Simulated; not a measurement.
# TiSi2N3: further runs on a relaxed guess

Aim: for this structure of TiSi2N3, see whether it has a gap, which orbitals make up the states near it and how charge is shared.

Program: an electronic-structure code. Level of theory: DFT PBE, scalar-relativistic, plane waves, PAW. These are calculated values, not measurements.

1 further run of the same task is left out (it didn't finish).

## 1. The structure to begin with

Symmetry: P-3m1, No. 164, trigonal system. The conventional cell has a = 2.810 Å, b = 2.810 Å, c = 7.702 Å, α = 90.00°, β = 90.00°, γ = 120.00°. Around Ti (site symmetry -3m) lie 6 N at 2.36 Å. Around Si (site symmetry 3m) lie 6 N at 1.85 to 2.05 Å. N (site symmetry 3m) is surrounded by 3 Si at 1.85 Å and 3 Ti at 2.36 Å. N (site symmetry -3m) is surrounded by 6 Si at 2.05 Å.

Coordinates:

```xyz
6
Lattice="2.8098 0.0000 0.0000 -1.4049 2.4334 0.0000 0.0000 0.0000 7.7018" Properties=species:S:1:pos:R:3 pbc="T T T"
Ti    0.0000    0.0000    3.8509
Si    1.4049    0.8111    6.4407
Si    0.0000    1.6222    1.2611
N     0.0000    1.6222    5.5619
N     1.4049    0.8111    2.1399
N     0.0000    0.0000    0.0000
```

The cell was relaxed beforehand at this level, from a generated guess; it is a trial structure. At a tolerance of 0.05 Å it has space group P-3m1 (No. 164); it has 8.78 Å³/atom, an uncorrected energy of -0.53 eV/atom over the elements.

## 2. Static run: bands, density of states and charges

input.yaml

```yaml
crystal:
  lattice:
    - [2.8098190478, 0.0, 0.0]
    - [-1.4049095239, 2.4333746754, 0.0]
    - [0.0, 0.0, 7.7017987101]
  atoms:
    - { symbol: Ti, position: [0.0, 0.0, 0.5] }
    - { symbol: Si, position: [0.6666666667, 0.3333333333, 0.8362593249] }
    - { symbol: Si, position: [0.3333333333, 0.6666666667, 0.1637406751] }
    - { symbol: "N", position: [0.3333333333, 0.6666666667, 0.7221511466] }
    - { symbol: "N", position: [0.6666666667, 0.3333333333, 0.2778488534] }
    - { symbol: "N", position: [0.0, 0.0, 0.0] }
basis:
  ecutwfc: 420
kpoints:
  mp_grid: { grid: [18, 18, 6] }
  band_path:
    path:
      - [[0.0, 0.0, 0.0], [0.5, 0.0, 0.0], [0.33333333, 0.33333333, 0.0], [0.0, 0.0, 0.0], [0.0, 0.0, 0.5], [0.5, 0.0, 0.5], [0.33333333, 0.33333333, 0.5], [0.0, 0.0, 0.5]]
      - [[0.5, 0.0, 0.5], [0.5, 0.0, 0.0]]
      - [[0.33333333, 0.33333333, 0.5], [0.33333333, 0.33333333, 0.0]]
    npoints: 14
hamiltonian:
  xc: pbe
scf:
  occupations: { method: gaussian, width: 0.1 }
  n_extra_bands: 15
output:
  forces: true
  stress: true
  eigenvalues: true
  populations: true
  dos: { projected: true, de: 0.02, nscf_kmesh: { grid: [22, 22, 8] } }
  bader: true
  write_density: true
  write_potential: true
  elf: true
  volumetric_format: npy
```

Started as:

```bash
> dft run input.yaml --threads 1 --pin off --max-ram 2560MiB --backend cpu --events-out ev --progress --plain --runs-dir out
```

What it wrote:

```text
Warning: RAYON_NUM_THREADS=1 ignored (pool sized by the plan → 1); use --threads N
scf.n_extra_bands = 15 over 18 filled bands (N_el = 35.0): the run solves 33 bands
Engine: dft, x86_64-unknown-linux-gnu
Pseudopotentials: kind: paw
Pseudopotential: Ti, paw, valence charge 12, recommended cutoff 420 eV (normal), Ti.paw
Pseudopotential: Si, paw, valence charge 4, recommended cutoff 420 eV (normal), Si.paw
Pseudopotential: N, paw, valence charge 5, recommended cutoff 420 eV (normal), N.paw
Functional definition: PBE
  parameter kappa = 0.804
  parameter beta = 0.06672455060314922
  exchange = pbe_x(kappa = kappa, mu = beta*pi^2/3)
  correlation = pbe_c(beta = beta)
Crystal: 6 atoms, lattice volume = 52.660 Å³
Basis set: ecut = 420 eV, 1021 PW (Γ), exchange–correlation on 40×40×108 points (8 copies of the dense FFT grid, shifted against one another)
Bands: 33, of which v1, the nominal top of the filled ones, is band 18 counted from 1 (17 counted from 0)
Symmetry: 12 space group operations
Space group: P-3m1 (ITA 164), of the structure as read, at distance tolerance 3.7e-5 Å
k-points: 202 of 1944
Non-local potential: Ti, projectors of the file, l = 0: 3, l = 1: 2, l = 2: 3, l = 3: 1
Non-local potential: Si, projectors of the file, l = 0: 2, l = 1: 2, l = 2: 2
Non-local potential: N, projectors of the file, l = 0: 2, l = 1: 2, l = 2: 1
PAW form: soft (Blöchl's): semilocal exchange-correlation on the pseudo side does not see the compensation charge
PAW one-centre angular grid: Ti, 590 points (default); XC on 64 Gauss nodes
PAW one-centre angular grid: Si, 110 points (default); XC on 64 Gauss nodes
PAW one-centre angular grid: N, 110 points (default); XC on 64 Gauss nodes
Initial density: superposition of atomic densities (neutral atoms: chi_scale 0, normalization atom), corrected by the library's trained network
Initial wavefunctions: pseudopotential atomic-orbital guess
Functional: x = pbe(κ = 0.804, μ = 0.2195149727645171), c = pbe(β = 0.06672455060314922)
SCF iter   1: F=—  HF=-4926.635493 eV  |F-HF|=—  |Δ(HF+E_count)|=         —  Δρ=1.83e-2  dr2=1.36e0  ethr=1.77e-3  ⟨swp⟩=5.0  Hψ=30268  notcnv=0  defer=116
preconditioner: auto → none  [metal: Δε(μ)=0.004 eV  Ē_g=15.140 eV  σ=0.100 eV  W_gap=0.02  n_scr=6 (ndim 8)  ℏωp=26.6 eV  f_vac=0.000  D(μ)=1.86/eV (n_scr^D=6)  sad-step TF]
SCF iter   2: F=—  HF=-4926.630230 eV  |F-HF|=—  |Δ(HF+E_count)|=   5.26e-3  Δρ=2.05e-2  dr2=1.35e0  ethr=1.77e-3  ⟨swp⟩=2.0  Hψ=9067  notcnv=0  defer=232
SCF iter   3: F=—  HF=-4926.550843 eV  |F-HF|=—  |Δ(HF+E_count)|=   7.94e-2  Δρ=1.39e-2  dr2=4.33e-1  ethr=1.77e-3  ⟨swp⟩=1.3  Hψ=4764  notcnv=0  defer=232
SCF iter   4: F=—  HF=-4926.512486 eV  |F-HF|=—  |Δ(HF+E_count)|=   3.84e-2  Δρ=2.29e-3  dr2=4.03e-3  ethr=1.24e-3  ⟨swp⟩=2.0  Hψ=9161  notcnv=0  defer=1766
SCF iter   5: F=—  HF=-4926.512799 eV  |F-HF|=—  |Δ(HF+E_count)|=   3.13e-4  Δρ=9.29e-4  dr2=1.97e-3  ethr=1.15e-5  ⟨swp⟩=1.4  Hψ=4998  notcnv=0  defer=1880
SCF iter   6: F=—  HF=-4926.512710 eV  |F-HF|=—  |Δ(HF+E_count)|=   8.94e-5  Δρ=2.89e-4  dr2=1.82e-4  ethr=5.63e-6  ⟨swp⟩=1.0  Hψ=4718  notcnv=0  defer=1880
SCF iter   7: F=—  HF=-4926.512700 eV  |F-HF|=—  |Δ(HF+E_count)|=   9.88e-6  Δρ=6.43e-5  dr2=3.47e-6  ethr=5.19e-7  ⟨swp⟩=1.0  Hψ=4718  notcnv=0  defer=1880
SCF iter   8: F=—  HF=-4926.512728 eV  |F-HF|=—  |Δ(HF+E_count)|=   2.85e-5  Δρ=1.31e-5  dr2=1.35e-7  ethr=9.93e-9  ⟨swp⟩=2.4  Hψ=6616  notcnv=0  defer=1880
SCF iter   9: F=-4926.512728 eV  HF=-4926.512728 eV  |F-HF|=2.00e-9  |Δ(HF+E_count)|=   4.26e-9  Δρ=1.71e-6  dr2=2.74e-9  ethr=2.86e-10  ⟨swp⟩=12.0  Hψ=42446  notcnv=0
SCF 1 converged in 9 iterations: F = -4926.512728 eV  dr2 = 2.74e-9
NSCF: frozen V_eff on 129 k-points
NSCF: frozen V_eff on 380 k-points
SCF converged after 9 iterations
Free energy (F): -4926.512728 eV
Harris-Foulkes:  -4926.512728 eV  (|F-HF|=2.00e-9)
Internal energy: -4926.500305 eV  (E = F + TS)
E sigma→0 (E₀):  -4926.506517 eV
Entropy (-TS):   -0.012423 eV (-2.071 meV/atom)
Fermi energy:    16.428719 eV
--- Per-component energies (eV) ---
  E_band       = 7.853757
  E_kinetic    = 770.748350
  E_local      = -1372.058094  (includes V_loc(G=0)·N_el)
  E_nonlocal   = 192.891244
  E_hartree    = 553.645963
  E_xc         = -396.178776
  E_vxc        = -455.948107  (∫ρ·V_xc dr)
  E_paw        = -2456.063050  (= ΣΔE_a)
  E_vpaw       = -235.070301  (= ΣTr[D̂ρ^β])
  E_aug_tail   = 0.000391  (compensation charges beyond the density's cutoff)
  E_ewald      = -2219.486334
  E_smearing   = -0.012423  (= −TS)
  E_closure    = 0.000000  (closes the sum)
  Σ components = -4926.512728   (vs F -4926.512728, Δ=0.00e0)
--- Forces (eV/Å), atoms counted from 1 ---
  atom   1  Ti     0.00000000     0.00000000     0.00000000
  atom   2  Si     0.00000000     0.00000000     0.00079398
  atom   3  Si     0.00000000    -0.00000000    -0.00079398
  atom   4  N      0.00000000    -0.00000000     0.00168187
  atom   5  N      0.00000000     0.00000000    -0.00168187
  atom   6  N     -0.00000000     0.00000000     0.00000000
  max |Σ_I F_I| component: 1.85e-17 eV/Å
--- Stress (GPa, compression-positive) ---
        0.017692      -0.000000       0.000000
        0.000000       0.017692      -0.000000
       -0.000000      -0.000000       0.000619
  P = ⅓ Tr σ = 0.0120 GPa (0.120 kbar)
--- Band table (eV; the first three rows and the last of 202) ---
  k-point 0: bands = ["-40.9253", "-17.4714", "-16.7589", "-16.7589", "-5.7221", "-4.0434", "-1.8445", "5.7177", "8.1626", "11.5917", "11.5917", "11.6262", "11.6262", "12.4626", "12.6044", "12.6044", "14.3820", "16.9094", "16.9094", "18.2070", "18.2070", "18.2779", "19.1810", "19.8580", "22.3385", "22.3385", "23.3593", "23.9739", "24.2986", "24.2986", "25.7615", "26.0062", "26.0062"]
  k-point 1: bands = ["-40.9253", "-17.4714", "-16.7589", "-16.7589", "-5.7026", "-4.1021", "-1.7825", "5.5342", "8.4882", "11.5199", "11.5199", "11.7115", "11.7115", "12.1314", "12.5877", "12.5877", "14.5261", "16.9143", "16.9143", "18.2158", "18.2158", "18.3630", "19.1685", "19.8219", "22.2509", "22.2509", "23.3164", "24.0160", "24.4352", "24.4352", "25.5757", "25.9551", "25.9551"]
  k-point 2: bands = ["-40.9253", "-17.4714", "-16.7589", "-16.7589", "-5.6606", "-4.2164", "-1.6635", "5.2346", "9.1962", "11.4199", "11.4628", "11.4628", "11.7987", "11.7987", "12.5524", "12.5524", "14.7376", "16.9242", "16.9242", "18.2337", "18.2337", "18.5320", "19.2069", "19.6843", "22.0979", "22.0979", "23.2473", "24.1066", "24.7001", "24.7001", "25.2507", "25.8466", "25.8466"]
  k-point 201: bands = ["-40.7826", "-17.2933", "-17.2758", "-17.2758", "-1.0910", "-1.0910", "-0.9149", "4.8754", "4.8754", "5.5708", "7.3108", "7.3108", "7.7793", "10.4714", "10.4714", "10.9374", "16.1566", "16.1566", "17.7299", "17.7299", "18.2121", "20.2663", "20.2663", "22.3096", "24.5535", "24.5535", "24.6651", "24.7381", "24.7381", "25.9835", "25.9835", "26.2651", "26.3803"]
--- Löwdin populations: 6 sites ---
  site symbol       q [e]
     0     Ti     11.4307
     1     Si      2.7824
     2     Si      2.7824
     3      N      5.8747
     4      N      5.8747
     5      N      5.8572
  spilling = 0.011363 (of n_electrons = 35.000000)
--- Bader charges: 6 sites ---
  site symbol  charge [e]  shift [e]
     0     Ti      1.0219     0.0006
     1     Si      2.9041     0.0185
     2     Si      2.9041     0.0185
     3      N     -2.2817     0.0100
     4      N     -2.2817     0.0100
     5      N     -2.2666     0.0175
  estimated error of the sums over rays = 5.2e-4 e
```

Wall time 50 s (1 thread of Intel Xeon 6975P-C (Granite Rapids), shared host); peak memory 0.67 GiB.

Per atom:

```csv
atom,Löwdin electrons,Bader charge (e),Bader volume (Å³)
Ti1,11.43,+1.02,10.9
Si2,2.78,+2.90,3.6
Si3,2.78,+2.90,3.6
N4,5.87,-2.28,11.6
N5,5.87,-2.28,11.6
N6,5.86,-2.27,11.3
```

The Löwdin counts miss 0.40 of the 35 electrons, which the atomic orbitals do not span, so they are no charges.

From bands.tsv, the levels nearest the Fermi level at the path's corners, in eV from the Fermi level:

| point | band 15 | band 16 | band 17 | band 18 | band 19 | band 20 | band 21 | band 22 |
| --- | --- | --- | --- | --- | --- | --- | --- | --- |
| Γ | -3.82 | -3.82 | -2.05 | 0.48 | 0.48 | 1.78 | 1.78 | 1.85 |
| M | -4.92 | -4.58 | -2.59 | -1.18 | 1.52 | 1.72 | 2.30 | 3.22 |
| K | -6.06 | -5.18 | -0.50 | -0.50 | 1.65 | 2.23 | 2.23 | 2.96 |
| Γ | -3.82 | -3.82 | -2.05 | 0.48 | 0.48 | 1.78 | 1.78 | 1.85 |
| A | -3.90 | -3.90 | -1.61 | 0.50 | 0.50 | 1.81 | 1.81 | 2.18 |
| L | -5.51 | -4.76 | -2.21 | -0.79 | 1.08 | 1.89 | 2.35 | 2.55 |
| H | -5.96 | -5.49 | -0.27 | -0.27 | 1.30 | 1.30 | 1.78 | 3.84 |
| A | -3.90 | -3.90 | -1.61 | 0.50 | 0.50 | 1.81 | 1.81 | 2.18 |
| L | -5.51 | -4.76 | -2.21 | -0.79 | 1.08 | 1.89 | 2.35 | 2.55 |
| M | -4.92 | -4.58 | -2.59 | -1.18 | 1.52 | 1.72 | 2.30 | 3.22 |
| H | -5.96 | -5.49 | -0.27 | -0.27 | 1.30 | 1.30 | 1.78 | 3.84 |
| K | -6.06 | -5.18 | -0.50 | -0.50 | 1.65 | 2.23 | 2.23 | 2.96 |

Counts of states by energy window (eV from the Fermi level), total and by projection:

```
from  to  total  Ti 3d  Si 3s  Si 3p  N 2s  N 2p
  -8  -7   2.28   0.10   0.08   0.33  0.13  1.55
  -7  -6   3.02   0.16   0.06   0.39  0.07  2.24
  -6  -5   2.94   0.15   0.02   0.20  0.04  2.41
  -5  -4   2.57   0.13   0.01   0.07  0.02  2.23
  -4  -3   0.17   0.00   0.00   0.01  0.00  0.16
  -3  -2   0.29   0.25   0.01   0.01  0.00  0.01
  -2  -1   1.45   1.19   0.03   0.01  0.01  0.12
  -1   0   1.25   0.78   0.20   0.08  0.03  0.09
   0   1   1.74   1.15   0.24   0.10  0.03  0.13
   1   2   3.90   2.87   0.29   0.23  0.15  0.23
   2   3   3.16   2.01   0.21   0.26  0.21  0.31
   3   4   1.70   0.32   0.21   0.36  0.27  0.21
   4   5   2.57   0.22   0.44   0.50  0.25  0.42
   5   6   1.98   0.09   0.11   0.59  0.17  0.26
```

A further 21 or so states lie below the table's range.

Density in a lattice plane of the grid's cell (edges 2.81 and 7.70 Å, at 0.000 of the third edge), which holds Ti and N.

Ten even steps from ' ' (0.12 e/Å³) to '@' (10.16 e/Å³):
```
::::          ::
                
                
                
                
                
                
..              
##==..      ..==
@@##::      ::##
##==..      ..==
..              
                
                
                
                
                
                
::::          ::
----..      ..--
```
Columns run along the first of these edges and rows up along the second, over one cell in 8 and 20 even steps from the bottom left corner. Atoms in the plane (fractional): Ti at (0.00, 0.50), N at (0.00, 0.00).

ELF in the same plane.

Ten even steps from ' ' (0.00) to '@' (0.86):
```
**%%%%==::==%%%%
%%%%**==--==**%%
::::--==++==--::
  ..--%%@@##--..
  ..==%%@@%%++..
  ..==##@@##==..
..  ::++**++::  
##==  ..::..  ==
++**==..::..==**
  ==**::::::**==
++**==..::..==**
##==  ..::..  ==
..  ::++**++::  
  ..==##@@##==..
  ..++%%@@%%==..
  ..--##@@%%--..
::::--==++==--::
%%%%**==--==**%%
**%%%%==::==%%%%
  **%%==..==%%**
```
Columns run along the first of these edges and rows up along the second, over one cell in 8 and 20 even steps from the bottom left corner. Atoms in the plane (fractional): Ti at (0.00, 0.50), N at (0.00, 0.00).

Both are smooth fields of the valence electrons: close to the nuclei they are not physical.

Maxima of ELF outside the ion cores: 0.88 on the N–Si line, 0.7 Å from N; 0.85 beside N, off the lines to its neighbours, 0.6 Å from N; 0.83 in the shell around N, 0.6 Å from N.

## 3. Changing settings: ecutwfc 600 eV, mp_grid.grid [22, 22, 8], dispersion d4

input.yaml

```yaml
crystal:
  lattice:
    - [2.8098190478, 0.0, 0.0]
    - [-1.4049095239, 2.4333746754, 0.0]
    - [0.0, 0.0, 7.7017987101]
  atoms:
    - { symbol: Ti, position: [0.0, 0.0, 0.5] }
    - { symbol: Si, position: [0.6666666667, 0.3333333333, 0.8362593249] }
    - { symbol: Si, position: [0.3333333333, 0.6666666667, 0.1637406751] }
    - { symbol: "N", position: [0.3333333333, 0.6666666667, 0.7221511466] }
    - { symbol: "N", position: [0.6666666667, 0.3333333333, 0.2778488534] }
    - { symbol: "N", position: [0.0, 0.0, 0.0] }
basis:
  ecutwfc: "600 eV"
kpoints:
  mp_grid: { grid: [22, 22, 8] }
hamiltonian:
  xc: pbe
  dispersion: d4
scf:
  occupations: { method: gaussian, width: 0.1 }
output:
  forces: true
  eigenvalues: true
  stress: true
```

Started as:

```bash
> dft run input.yaml --threads 1 --pin off --max-ram 2560MiB --backend cpu --events-out ev --progress --plain --runs-dir out
```

What it wrote:

```text
Warning: RAYON_NUM_THREADS=1 ignored (pool sized by the plan → 1); use --threads N
Engine: dft, x86_64-unknown-linux-gnu
Pseudopotentials: kind: paw
Pseudopotential: Ti, paw, valence charge 12, recommended cutoff 420 eV (normal), Ti.paw
Pseudopotential: Si, paw, valence charge 4, recommended cutoff 420 eV (normal), Si.paw
Pseudopotential: N, paw, valence charge 5, recommended cutoff 420 eV (normal), N.paw
Functional definition: PBE
  parameter kappa = 0.804
  parameter beta = 0.06672455060314922
  exchange = pbe_x(kappa = kappa, mu = beta*pi^2/3)
  correlation = pbe_c(beta = beta)
Crystal: 6 atoms, lattice volume = 52.660 Å³
Basis set: ecut = 600 eV, 1783 PW (Γ), exchange–correlation on 48×48×128 points (8 copies of the dense FFT grid, shifted against one another)
Bands: 24, of which v1, the nominal top of the filled ones, is band 18 counted from 1 (17 counted from 0)
Symmetry: 12 space group operations
Space group: P-3m1 (ITA 164), of the structure as read, at distance tolerance 3.7e-5 Å
k-points: 380 of 3872
Non-local potential: Ti, projectors of the file, l = 0: 3, l = 1: 2, l = 2: 3, l = 3: 1
Non-local potential: Si, projectors of the file, l = 0: 2, l = 1: 2, l = 2: 2
Non-local potential: N, projectors of the file, l = 0: 2, l = 1: 2, l = 2: 1
PAW form: soft (Blöchl's): semilocal exchange-correlation on the pseudo side does not see the compensation charge
PAW one-centre angular grid: Ti, 590 points (default); XC on 64 Gauss nodes
PAW one-centre angular grid: Si, 110 points (default); XC on 64 Gauss nodes
PAW one-centre angular grid: N, 110 points (default); XC on 64 Gauss nodes
Initial density: superposition of atomic densities (neutral atoms: chi_scale 0, normalization atom), corrected by the library's trained network
Initial wavefunctions: pseudopotential atomic-orbital guess
Functional: x = pbe(κ = 0.804, μ = 0.2195149727645171), c = pbe(β = 0.06672455060314922)
SCF iter   1: F=—  HF=-4928.724699 eV  |F-HF|=—  |Δ(HF+E_count)|=         —  Δρ=1.81e-2  dr2=1.33e0  ethr=1.77e-3  ⟨swp⟩=5.7  Hψ=44334  notcnv=0
preconditioner: auto → none  [metal: Δε(μ)=0.001 eV  Ē_g=11.600 eV  σ=0.100 eV  W_gap=0.00  n_scr=6 (ndim 8)  ℏωp=26.6 eV  f_vac=0.000  D(μ)=2.05/eV (n_scr^D=12)  sad-step TF]
SCF iter   2: F=—  HF=-4928.716565 eV  |F-HF|=—  |Δ(HF+E_count)|=   8.13e-3  Δρ=2.02e-2  dr2=1.31e0  ethr=1.77e-3  ⟨swp⟩=2.0  Hψ=13729  notcnv=0  defer=146
SCF iter   3: F=—  HF=-4928.634256 eV  |F-HF|=—  |Δ(HF+E_count)|=   8.23e-2  Δρ=1.27e-2  dr2=3.44e-1  ethr=1.77e-3  ⟨swp⟩=1.4  Hψ=8723  notcnv=0  defer=148
SCF iter   4: F=—  HF=-4928.604893 eV  |F-HF|=—  |Δ(HF+E_count)|=   2.94e-2  Δρ=2.21e-3  dr2=1.96e-3  ethr=9.82e-4  ⟨swp⟩=2.0  Hψ=13872  notcnv=0  defer=597
SCF iter   5: F=—  HF=-4928.605032 eV  |F-HF|=—  |Δ(HF+E_count)|=   1.39e-4  Δρ=4.55e-4  dr2=2.50e-4  ethr=5.59e-6  ⟨swp⟩=2.1  Hψ=12714  notcnv=0  defer=597
SCF iter   6: F=—  HF=-4928.605031 eV  |F-HF|=—  |Δ(HF+E_count)|=   9.69e-7  Δρ=1.10e-4  dr2=1.85e-6  ethr=7.13e-7  ⟨swp⟩=1.4  Hψ=8874  notcnv=0  defer=597
SCF iter   7: F=—  HF=-4928.605031 eV  |F-HF|=—  |Δ(HF+E_count)|=   5.56e-7  Δρ=1.49e-5  dr2=3.70e-8  ethr=2.86e-10  ⟨swp⟩=9.0  Hψ=45761  notcnv=0
SCF iter   8: F=-4928.605031 eV  HF=-4928.605031 eV  |F-HF|=2.62e-9  |Δ(HF+E_count)|=   1.68e-8  Δρ=3.09e-6  dr2=3.87e-9  ethr=1.06e-10  ⟨swp⟩=2.0  Hψ=30324  notcnv=0
SCF 1 converged in 8 iterations: F = -4928.605031 eV  dr2 = 3.87e-9
SCF converged after 8 iterations
Free energy (F): -4928.605031 eV
Harris-Foulkes:  -4928.605031 eV  (|F-HF|=2.62e-9)
Internal energy: -4928.593915 eV  (E = F + TS)
E sigma→0 (E₀):  -4928.599473 eV
Entropy (-TS):   -0.011115 eV (-1.853 meV/atom)
Fermi energy:    16.435211 eV
--- Per-component energies (eV) ---
  E_band       = 7.849615
  E_kinetic    = 770.519760
  E_local      = -1372.082460  (includes V_loc(G=0)·N_el)
  E_nonlocal   = 193.136548
  E_hartree    = 553.651347
  E_xc         = -396.116560
  E_vxc        = -455.868255  (∫ρ·V_xc dr)
  E_paw        = -2456.140340  (= ΣΔE_a)
  E_vpaw       = -235.160042  (= ΣTr[D̂ρ^β])
  E_aug_tail   = 0.000064  (compensation charges beyond the density's cutoff)
  E_ewald      = -2219.486334
  E_disp       = -2.075941  (pairwise vdW)
  E_smearing   = -0.011115  (= −TS)
  E_closure    = -0.000000  (closes the sum)
  Σ components = -4928.605031   (vs F -4928.605031, Δ=0.00e0)
--- Forces (eV/Å), atoms counted from 1 ---
  atom   1  Ti     0.00000000    -0.00000000     0.00000000
  atom   2  Si     0.00000000     0.00000000     0.05447908
  atom   3  Si    -0.00000000    -0.00000000    -0.05447908
  atom   4  N      0.00000000    -0.00000000    -0.01570609
  atom   5  N     -0.00000000     0.00000000     0.01570609
  atom   6  N      0.00000000    -0.00000000     0.00000000
  max |Σ_I F_I| component: 1.04e-17 eV/Å
--- Stress (GPa, compression-positive) ---
       -5.781757       0.000000       0.000000
        0.000000      -5.781757      -0.000000
       -0.000000      -0.000000      -6.101068
  P = ⅓ Tr σ = -5.8882 GPa (-58.882 kbar)
--- Band table (eV; the first three rows and the last of 380) ---
  k-point 0: bands = ["-40.9250", "-17.4732", "-16.7572", "-16.7572", "-5.7219", "-4.0441", "-1.8441", "5.7174", "8.1624", "11.5906", "11.5906", "11.6254", "11.6254", "12.4618", "12.6043", "12.6043", "14.3822", "16.9113", "16.9113", "18.2064", "18.2064", "18.2790", "19.1817", "19.8578"]
  k-point 1: bands = ["-40.9250", "-17.4732", "-16.7572", "-16.7572", "-5.7105", "-4.0786", "-1.8076", "5.6063", "8.3536", "11.5382", "11.5382", "11.6858", "11.6858", "12.2667", "12.5948", "12.5948", "14.4709", "16.9142", "16.9142", "18.2116", "18.2116", "18.3288", "19.1728", "19.8385"]
  k-point 2: bands = ["-40.9250", "-17.4732", "-16.7572", "-16.7572", "-5.6818", "-4.1603", "-1.7220", "5.3760", "8.8211", "11.4864", "11.4864", "11.7580", "11.7580", "11.7955", "12.5709", "12.5709", "14.6411", "16.9212", "16.9212", "18.2242", "18.2242", "18.4504", "19.1725", "19.7676"]
  k-point 379: bands = ["-40.7827", "-17.3067", "-17.2957", "-17.2382", "-1.2114", "-1.0845", "-0.8440", "4.8371", "4.8759", "5.6659", "7.0850", "7.5234", "7.8538", "10.3719", "10.4943", "11.0030", "16.0047", "16.3038", "17.6554", "17.7915", "18.2535", "20.1399", "20.3533", "22.3054"]
```

Wall time 24 s (1 thread of Intel Xeon 6975P-C (Granite Rapids), shared host); peak memory 0.84 GiB.

```csv
run,ending,energy change,pressure (GPa),gap (eV),force (eV/Å),cycles,time
step 2,converged,0,0.0,0.00,0.00,9,50 s
variant,converged,-348.7 meV/atom (offset of the dispersion model),-5.9,0.00,0.05,8,24 s
```

Changing the cutoff, k-point mesh and dispersion term moves the energy by -348.7 meV/atom, and the pressure goes from 0.0 to -5.9 GPa and the largest force goes from 0.00 to 0.05 eV/Å. 

## 4. What came out

```
                 quantity                                   value
                      gap                            none (metal)
states at the Fermi level                    2.92 per eV per cell
            Bader charges  Ti +1.02, Si +2.90, N -2.28 to -2.27 e
```

There is no gap at this level. Of the projected weight within 0.25 eV of the Fermi level, the largest part is Ti 3d (72 %). Bader charges reach 2.9 e, so charge transfer in this metal is strong. Spin polarisation is off in the runs that give these values; a magnetic solution could lie lower.
